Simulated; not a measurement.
# Cs (Im-3m): the volume at zero pressure

Aim: the volume at which the pressure of Cs (Im-3m) vanishes. The run doesn't test whether this is the element's stable form.

Computed with an electronic-structure code (DFT PBE, scalar-relativistic, plane waves, PAW, unless a step's input says otherwise).

## 1. Starting point

Symmetry: Im-3m, No. 229, cubic system. Conventional cell: a = 6.067 Å, b = 6.067 Å, c = 6.067 Å, α = 90.00°, β = 90.00°, γ = 90.00°.

Structure file:

```
CELL_PARAMETERS angstrom
-3.03350 3.03350 3.03350
3.03350 -3.03350 3.03350
3.03350 3.03350 -3.03350
ATOMIC_POSITIONS crystal
Cs 0.00000 0.00000 0.00000
```

## 2. First run, at the start cell

The input, input.yaml:

```yaml
crystal:
  lattice:
    - [-3.0335, 3.0335, 3.0335]
    - [3.0335, -3.0335, 3.0335]
    - [3.0335, 3.0335, -3.0335]
  atoms:
    - { symbol: Cs, position: [0.0, 0.0, 0.0] }
basis:
  ecutwfc: 420
  ecutrho_ratio: 4
kpoints:
  mp_grid: { grid: [10, 10, 10] }
hamiltonian:
  xc: pbe
scf:
  occupations: { method: gaussian, width: 0.05 }
output:
  forces: true
  stress: true
  eigenvalues: true
```

On the command line:

```console
$ dft run input.yaml --threads 1 --pin off --max-ram 2560MiB --backend cpu --events-out ev --progress --plain --runs-dir out
```

Output (excerpt; [...] marks lines left out):

```text
Warning: RAYON_NUM_THREADS=1 ignored (pool sized by the plan → 1); use --threads N
[...]
Pseudopotentials: kind: paw
Pseudopotential: Cs, paw, valence charge 9, recommended cutoff 420 eV (normal), Cs.paw
Functional definition: PBE
[...]
Crystal: 1 atoms, lattice volume = 111.659 Å³
Basis set: ecut = 420 eV, 2171 PW (Γ), exchange–correlation on 72×72×72 points (8 copies of the dense FFT grid, shifted against one another)
Bands: 9, of which v1, the nominal top of the filled ones, is band 5 counted from 1 (4 counted from 0)
Symmetry: 48 space group operations
Space group: Im-3m (ITA 229), of the structure as read, at distance tolerance 4.8e-5 Å
k-points: 47 of 1000
[...]
SCF iter   1: F=—  HF=-5670.758759 eV  |F-HF|=—  |Δ(HF+E_count)|=         —  Δρ=2.19e-4  dr2=3.86e-5  ethr=1.77e-3  ⟨swp⟩=6.0  Hψ=3582  notcnv=0
[...]
SCF iter   6: F=-5670.759085 eV  HF=-5670.759085 eV  |F-HF|=1.31e-9  |Δ(HF+E_count)|=   6.28e-8  Δρ=1.42e-6  dr2=1.11e-9  ethr=1.11e-9  ⟨swp⟩=5.7  Hψ=1871  notcnv=0
[...]
SCF converged after 6 iterations
Free energy (F): -5670.759085 eV
[...]
E sigma→0 (E₀):  -5670.757365 eV
Entropy (-TS):   -0.003442 eV (-3.442 meV/atom)
Fermi energy:    2.370649 eV
[...]
--- Forces (eV/Å), atoms counted from 1 ---
  atom   1  Cs     0.00000000    -0.00000000     0.00000000
[...]
--- Stress (GPa, compression-positive) ---
        0.100580      -0.000000       0.000000
        0.000000       0.100580      -0.000000
       -0.000000      -0.000000       0.100580
  P = ⅓ Tr σ = 0.1006 GPa (1.006 kbar)
--- Band table (eV; the first three rows and the last of 47) ---
  k-point 0: bands = ["-21.4810", "-8.2214", "-8.2214", "-8.2214", "0.6486", "4.8657", "4.8657", "4.8657", "5.7460"]
[...]
```

Wall time 2.8 s (1 thread of INTEL XEON PLATINUM 8581C at 2.10GHz (Emerald Rapids), shared host); peak memory 0.4 GiB.

Result: volume 111.659 Å³/atom, pressure 0.10 GPa, a metal on this mesh.

## 3. Next volume, run 2

input.yaml: that of step 2 with these lines changed.

```diff
@@ -2,5 +2,5 @@
   lattice:
-    - [-3.0335, 3.0335, 3.0335]
-    - [3.0335, -3.0335, 3.0335]
-    - [3.0335, 3.0335, -3.0335]
+    - [-3.0375392857, 3.0375392857, 3.0375392857]
+    - [3.0375392857, -3.0375392857, 3.0375392857]
+    - [3.0375392857, 3.0375392857, -3.0375392857]
   atoms:
```

On the command line:

```console
$ dft run input.yaml --threads 1 --pin off --max-ram 2560MiB --backend cpu --events-out ev --progress --plain --runs-dir out
```

Output (excerpt; [...] marks lines left out):

```text
Warning: RAYON_NUM_THREADS=1 ignored (pool sized by the plan → 1); use --threads N
[...]
[... 3 set-up lines as earlier in the session ...]
[...]
Crystal: 1 atoms, lattice volume = 112.105 Å³
Basis set: ecut = 420 eV, 2171 PW (Γ), exchange–correlation on 72×72×72 points (8 copies of the dense FFT grid, shifted against one another)
Bands: 9, of which v1, the nominal top of the filled ones, is band 5 counted from 1 (4 counted from 0)
[... 2 set-up lines as earlier in the session ...]
k-points: 47 of 1000
[...]
SCF iter   1: F=—  HF=-5670.759043 eV  |F-HF|=—  |Δ(HF+E_count)|=         —  Δρ=2.23e-4  dr2=3.91e-5  ethr=1.77e-3  ⟨swp⟩=6.0  Hψ=3582  notcnv=0
[...]
SCF iter   6: F=-5670.759353 eV  HF=-5670.759353 eV  |F-HF|=1.14e-9  |Δ(HF+E_count)|=   6.09e-8  Δρ=1.45e-6  dr2=1.14e-9  ethr=1.11e-9  ⟨swp⟩=5.6  Hψ=1856  notcnv=0
[...]
SCF converged after 6 iterations
Free energy (F): -5670.759353 eV
[...]
E sigma→0 (E₀):  -5670.757632 eV
Entropy (-TS):   -0.003443 eV (-3.443 meV/atom)
Fermi energy:    2.353159 eV
[...]
--- Forces (eV/Å), atoms counted from 1 ---
  atom   1  Cs     0.00000000    -0.00000000     0.00000000
[...]
--- Stress (GPa, compression-positive) ---
        0.091775      -0.000000       0.000000
       -0.000000       0.091775      -0.000000
        0.000000       0.000000       0.091775
  P = ⅓ Tr σ = 0.0918 GPa (0.918 kbar)
--- Band table (eV; the first three rows and the last of 47) ---
  k-point 0: bands = ["-21.5007", "-8.2418", "-8.2418", "-8.2418", "0.6351", "4.8457", "4.8457", "4.8457", "5.7231"]
[...]
```

It took 1.8 s on 1 thread of INTEL XEON PLATINUM 8581C at 2.10GHz (Emerald Rapids), shared host; peak memory 0.4 GiB.

This gives: volume 112.105 Å³/atom, pressure 0.09 GPa, a metal on this mesh.

## 4. Volume adjusted, run 3

input.yaml: that of step 3 with these lines changed.

```diff
@@ -2,5 +2,5 @@
   lattice:
-    - [-3.0375392857, 3.0375392857, 3.0375392857]
-    - [3.0375392857, -3.0375392857, 3.0375392857]
-    - [3.0375392857, 3.0375392857, -3.0375392857]
+    - [-3.085024992, 3.085024992, 3.085024992]
+    - [3.085024992, -3.085024992, 3.085024992]
+    - [3.085024992, 3.085024992, -3.085024992]
   atoms:
```

On the command line:

```console
$ dft run input.yaml --threads 1 --pin off --max-ram 2560MiB --backend cpu --events-out ev --progress --plain --runs-dir out
```

Output (excerpt; [...] marks lines left out):

```text
Warning: RAYON_NUM_THREADS=1 ignored (pool sized by the plan → 1); use --threads N
[...]
[... 3 set-up lines as earlier in the session ...]
[...]
Crystal: 1 atoms, lattice volume = 117.445 Å³
Basis set: ecut = 420 eV, 2315 PW (Γ), exchange–correlation on 72×72×72 points (8 copies of the dense FFT grid, shifted against one another)
Bands: 9, of which v1, the nominal top of the filled ones, is band 5 counted from 1 (4 counted from 0)
[... 1 set-up line as earlier in the session ...]
Space group: Im-3m (ITA 229), of the structure as read, at distance tolerance 4.9e-5 Å
k-points: 47 of 1000
[...]
SCF iter   1: F=—  HF=-5670.760419 eV  |F-HF|=—  |Δ(HF+E_count)|=         —  Δρ=2.49e-4  dr2=4.47e-5  ethr=1.77e-3  ⟨swp⟩=6.0  Hψ=3584  notcnv=0
[...]
SCF iter   6: F=-5670.760775 eV  HF=-5670.760775 eV  |F-HF|=1.72e-9  |Δ(HF+E_count)|=   5.39e-8  Δρ=1.47e-6  dr2=1.48e-9  ethr=1.03e-9  ⟨swp⟩=3.9  Hψ=1745  notcnv=0
[...]
SCF converged after 6 iterations
Free energy (F): -5670.760775 eV
[...]
E sigma→0 (E₀):  -5670.759085 eV
Entropy (-TS):   -0.003382 eV (-3.382 meV/atom)
Fermi energy:    2.154037 eV
[...]
--- Forces (eV/Å), atoms counted from 1 ---
  atom   1  Cs     0.00000000    -0.00000000     0.00000000
[...]
--- Stress (GPa, compression-positive) ---
       -0.003412      -0.000000      -0.000000
       -0.000000      -0.003412      -0.000000
       -0.000000       0.000000      -0.003412
  P = ⅓ Tr σ = -0.0034 GPa (-0.034 kbar)
--- Band table (eV; the first three rows and the last of 47) ---
  k-point 0: bands = ["-21.7264", "-8.4746", "-8.4746", "-8.4746", "0.4829", "4.6181", "4.6181", "4.6181", "5.4617"]
[...]
```

Wall time 1.9 s (1 thread of INTEL XEON PLATINUM 8581C at 2.10GHz (Emerald Rapids), shared host); peak memory 0.42 GiB.

This gives: volume 117.445 Å³/atom, pressure 0.00 GPa, a metal on this mesh.

## 5. The runs together

| run | functional | volume (Å³/atom) | pressure (GPa) | energy from the first of its functional (meV/atom) | k mesh |
| --- | --- | --- | --- | --- | --- |
| 1 | PBE | 111.659 | 0.10 | 0.0 | 10×10×10 |
| 2 | PBE | 112.105 | 0.09 | -0.3 | 10×10×10 |
| 3 | PBE | 117.445 | 0.00 | -1.7 | 10×10×10 |

## 6. Outcome

| quantity | value |
| --- | --- |
| volume | 117.445 Å³/atom |
| pressure | 0.00 GPa |
| conventional cell | a = 6.170 Å, b = 6.170 Å, c = 6.170 Å, α = 90.00°, β = 90.00°, γ = 90.00° |
| gap on the mesh | none (metal) |

**Reading.** The volume went from 111.66 to 117.45 Å³/atom (+5.2 %), where 0.00 GPa is left.
